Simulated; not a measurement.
**NbRh: response to strain**

NbRh is deformed so: z strained by +1.5 % at fixed volume. What stress and forces result, by LAPW, PAW and all-electron datasets made for the crystal?

Method: DFT LDA, scalar-relativistic.

## Step 1: Starting point

The structure is tetragonal, space group P4/mmm (No. 123). Conventional cell: a = 2.857 Å, b = 2.857 Å, c = 3.880 Å, α = 90.00°, β = 90.00°, γ = 90.00°. Nb (site symmetry 4/mmm) has 8 Rh at 2.80 Å and 4 Nb at 2.86 Å as nearest neighbours. Rh (site symmetry 4/mmm) has 8 Nb at 2.80 Å and 4 Rh at 2.86 Å as nearest neighbours.

Coordinates:

```cif
data_structure
_symmetry_space_group_name_H-M 'P4/mmm'
_symmetry_Int_Tables_number 123
_cell_length_a 2.8567
_cell_length_b 2.8567
_cell_length_c 3.8804
_cell_angle_alpha 90.000
_cell_angle_beta 90.000
_cell_angle_gamma 90.000
_cell_volume 31.67
loop_
_atom_site_label
_atom_site_type_symbol
_atom_site_symmetry_multiplicity
_atom_site_Wyckoff_symbol
_atom_site_fract_x
_atom_site_fract_y
_atom_site_fract_z
_atom_site_occupancy
Nb1 Nb 1 a 0.00000 0.00000 0.00000 1
Rh1 Rh 1 d 0.50000 0.50000 0.50000 1
```

The file gives the conventional cell by its symmetry; the runs use the cell typed in the input.

Atoms are numbered in the order of the input: Nb1, Rh2.

## Step 2: After the deformation

Space group P4/mmm before, P4/mmm after.

## Step 3: All-electron LAPW

input.yaml reads:

```yaml
crystal:
  lattice:
    - [2.8354844384, 0.0, 0.0]
    - [0.0, 2.8354844384, 0.0]
    - [0.0, 0.0, 3.9385771232]
  atoms:
    - { symbol: Nb, position: [0.0, 0.0, 0.0] }
    - { symbol: Rh, position: [0.5, 0.5, 0.5] }
kpoints:
  mp_grid: { grid: [11, 11, 9] }
scf:
  occupations: { method: fermi_dirac, width: 0.03 }
hamiltonian:
  xc: lda
  pseudopotentials: { kind: all_electron, lapw: { basis_error: 0.0005 } }
output:
  forces: true
  stress: true
  eigenvalues: true
```

Command:

```sh
$ dft run input.yaml --threads 1 --pin off --max-ram 2048MiB --backend cpu --events-out ev --progress --plain --runs-dir out
```

Output, cut to the lines that bear on the results:

```text
LAPW: plane waves up to 8.325 Å⁻¹, error target 5.0e-4 eV per atom; small_component_spin mean_spin; Nb in spheres of 1.393 Å, 29 of its electrons in bands, Dirac shells []; Rh in spheres of 1.418 Å, 27 of its electrons in bands, Dirac shells []
[...]
Pseudopotentials: kind: all_electron
Pseudopotential: Nb, LAPW, valence charge 29, Koelling and Harmon's equation, gaussian nucleus
Pseudopotential: Rh, LAPW, valence charge 27, Koelling and Harmon's equation, gaussian nucleus
Functional definition: SPW92
[...]
Crystal: 2 atoms, lattice volume = 31.666 Å³
Basis set: ecut = 264.0715510266991 eV, 319 PW (Γ), exchange–correlation at level 2
Bands: 34, of which v1, the nominal top of the filled ones, is band 28 counted from 1 (27 counted from 0)
Symmetry: 16 space group operations
Space group: P4/mmm (ITA 123), of the structure as read, at distance tolerance 3.2e-5 Å
k-points: 105 of 1089
[...]
SCF iter   1: F=—  HF=-233901.297708 eV  |F-HF|=—  |Δ(HF+E_count)|=         —  Δρ=4.36e-2  dr2=5.87e-1  ethr=1.05e-3  ⟨swp⟩=2.3  Hψ=22144  notcnv=0
[...]
the basis was enlarged: its passes take 858.2 KiB over the memory plan, 1 of 1 planned eigensolver slots
[...]
SCF iter  11: F=-233900.155166 eV  HF=-233900.155166 eV  |F-HF|=1.55e-8  |Δ(HF+E_count)|=   8.99e-8  Δρ=5.06e-6  dr2=1.09e-8  ethr=3.43e-10  ⟨swp⟩=2.0  Hψ=10522  notcnv=0
[...]
SCF converged after 11 iterations
Free energy (F): -233900.155166 eV
[...]
E sigma→0 (E₀):  -233900.152017 eV
Entropy (-TS):   -0.006297 eV (-3.149 meV/atom)
Fermi energy:    21.794255 eV
[...]
--- Forces (eV/Å), atoms counted from 1 ---
  atom   1  Nb     0.00000000     0.00000000     0.00000000
  atom   2  Rh     0.00000000    -0.00000000     0.00000000
[...]
--- Stress (GPa, compression-positive) ---
      -11.232969       0.000000       0.000000
        0.000000     -11.232969       0.000000
        0.000000       0.000000     -15.054396
  P = ⅓ Tr σ = -12.5068 GPa (-125.068 kbar)
--- Band table (eV; the first three rows and the last of 105) ---
[...]
```

Wall time 22 s (1 thread, shared host).

In short: pressure -12.51 GPa; no gap.

## Step 4: Frozen-core PAW

input.yaml, as its differences from that of step 3:

```diff
@@ -14,3 +14,3 @@
   xc: lda
-  pseudopotentials: { kind: all_electron, lapw: { basis_error: 0.0005 } }
+  pseudopotentials: { kind: paw }
 output:
@@ -19 +19,2 @@
   eigenvalues: true
+  efg: { contact_densities: true }
```

Command:

```sh
$ dft run input.yaml --threads 1 --pin off --max-ram 2048MiB --backend cpu --events-out ev --progress --plain --runs-dir out
```

Output, cut to the lines that bear on the results:

```text
Nb, Rh: output.efg is read without spin–orbit coupling, which moves field gradients at and beside such atoms by some per cent and up to a factor of two; PAW files take it under magnetization.noncollinear and magnetization.spin_orbit
[...]
Pseudopotentials: kind: paw
Pseudopotential: Nb, paw, valence charge 13, recommended cutoff 420 eV (normal)
Pseudopotential: Rh, paw, valence charge 17, recommended cutoff 420 eV (normal)
[... 1 set-up line as earlier in the session ...]
[...]
Crystal: 2 atoms, lattice volume = 31.666 Å³
Basis set: ecut = 420 eV, 625 PW (Γ)
Bands: 19, of which v1, the nominal top of the filled ones, is band 15 counted from 1 (14 counted from 0)
[... 2 set-up lines as earlier in the session ...]
k-points: 105 of 1089
[...]
  atom   1  Nb    -0.00000000     0.00000000     0.00000000
  atom   2  Rh     0.00000000     0.00000000     0.00000000
[...]
--- Stress (GPa, compression-positive) ---
      -11.254784       0.000000       0.000000
        0.000000     -11.254784       0.000000
        0.000000       0.000000     -15.077414
  P = ⅓ Tr σ = -12.5290 GPa (-125.290 kbar)
--- PAW observables at the nuclei: V_zz in 10²¹ V/m², potentials from the cell's mean, atoms counted from 1 ---
  atom   1  Nb V_zz =    -1.834788   η = 0.0000   by run symmetry: allowed
            electrostatic potential = -6146.775112 V   contact ρ = 538590.161932 e/Å³
  atom   2  Rh V_zz =    +2.714165   η = 0.0000   by run symmetry: allowed
            electrostatic potential = -7027.616558 V   contact ρ = 786626.739019 e/Å³
--- Band table (eV; the first three rows and the last of 105) ---
  k-point 0: bands = ["-58.5931", "-35.1043", "-26.6240", "-26.3990", "-26.3990", "-11.2328", "-10.6804", "-10.6804", "12.6629", "14.3685", "14.8717", "17.5717", "17.5717", "18.5101", "19.1710", "20.5780", "23.5109", "23.6854", "23.6854"]
[...]
```

Run time: 2.9 s. Hardware: 1 thread, shared host.

Result: pressure -12.53 GPa; no gap; Vzz Nb1 -1.83 (η = 0.00), Rh2 2.71 (η = 0.00) (10²¹ V/m²).

## Step 5: All-electron PAW on datasets made for the crystal

input.yaml, as its differences from that of step 4:

```diff
@@ -14,3 +14,3 @@
   xc: lda
-  pseudopotentials: { kind: paw }
+  pseudopotentials: { kind: all_electron, datasets: crystal }
 output:
```

Command:

```sh
$ dft run input.yaml --threads 1 --pin off --max-ram 2048MiB --backend cpu --events-out ev --progress --plain --runs-dir out
```

Output, cut to the lines that bear on the results:

```text
[...]
band count auto-derived: 17 (N_el = 22.0; filled up to band 11; 15 by the electrons, moments and atoms)
Nb, Rh: output.efg is read without spin–orbit coupling, which moves field gradients at and beside such atoms by some per cent and up to a factor of two; PAW files take it under magnetization.noncollinear and magnetization.spin_orbit
[...]
[... 1 set-up line as earlier in the session ...]
Pseudopotential: Nb, paw, valence charge 13, recommended cutoff 280 eV (normal), Koelling and Harmon's equation, gaussian nucleus
Pseudopotential: Rh, paw, valence charge 17, recommended cutoff 280 eV (normal), Koelling and Harmon's equation, gaussian nucleus
[... 1 set-up line as earlier in the session ...]
[...]
Crystal: 2 atoms, lattice volume = 31.666 Å³
Basis set: ecut = 280 eV, 343 PW (Γ)
Bands: 17, of which v1, the nominal top of the filled ones, is band 11 counted from 1 (10 counted from 0)
[...]
  atom   2  Rh     0.00000000     0.00000000     0.00000000
[...]
--- Stress (GPa, compression-positive) ---
      -11.229753       0.000000       0.000000
        0.000000     -11.229753       0.000000
        0.000000       0.000000     -15.051466
  P = ⅓ Tr σ = -12.5037 GPa (-125.037 kbar)
  It holds what live shells' own plane waves past their cutoff add
--- PAW observables at the nuclei: V_zz in 10²¹ V/m², potentials from the cell's mean, atoms counted from 1 ---
  atom   1  Nb V_zz =    -1.853332   η = 0.0000   by run symmetry: allowed
            electrostatic potential = -6142.718437 V   contact ρ = 538639.147580 e/Å³
  atom   2  Rh V_zz =    +2.740732   η = 0.0000   by run symmetry: allowed
            electrostatic potential = -7023.517156 V   contact ρ = 786638.845864 e/Å³
--- Band table (eV; the first three rows and the last of 105) ---
  k-point 0: bands = ["-32.9160", "-9.0423", "-8.4894", "-8.4894", "14.8428", "16.5468", "17.0488", "19.7528", "19.7528", "20.6916", "21.3523", "22.7620", "25.6903", "25.8707", "25.8707"]
[...]
```

Wall time 17 s (1 thread, shared host).

In short: pressure -12.50 GPa; no gap; Vzz Nb1 -1.85 (η = 0.00), Rh2 2.74 (η = 0.00) (10²¹ V/m²).

## Step 6: Side by side

Stress (GPa, compression positive):

```tsv
method	xx	yy	zz	yz	xz	xy
LAPW	-11.23	-11.23	-15.05	0.00	0.00	0.00
PAW	-11.25	-11.25	-15.08	0.00	0.00	0.00
crystal datasets	-11.23	-11.23	-15.05	0.00	0.00	0.00
```

| method | pressure (GPa) | Vzz Nb1 (10²¹ V/m²) | Vzz Rh2 (10²¹ V/m²) | SCF cycles, all passes | time |
| --- | --- | --- | --- | --- | --- |
| LAPW | -12.51 | – | – | 11 | 22 s |
| PAW | -12.53 | -1.83 | 2.71 | 6 | 2.9 s |
| crystal datasets | -12.50 | -1.85 | 2.74 | 11 | 17 s |

## Step 7: Outcome

| quantity | value |
| --- | --- |
| pressure | LAPW -12.51, PAW -12.53, crystal datasets -12.50 GPa |
| largest shear or deviatoric stress (LAPW) | 2.55 GPa |

The largest part of the stress beyond the pressure is 2.55 GPa in size, in the zz component; the atoms are carried along and not relaxed. No run of the undeformed cell stands beside it, so the pressure holds what the given cell had before the change. PAW: stress within 0.02 GPa of LAPW. Crystal datasets: stress within 0.01 GPa of LAPW.
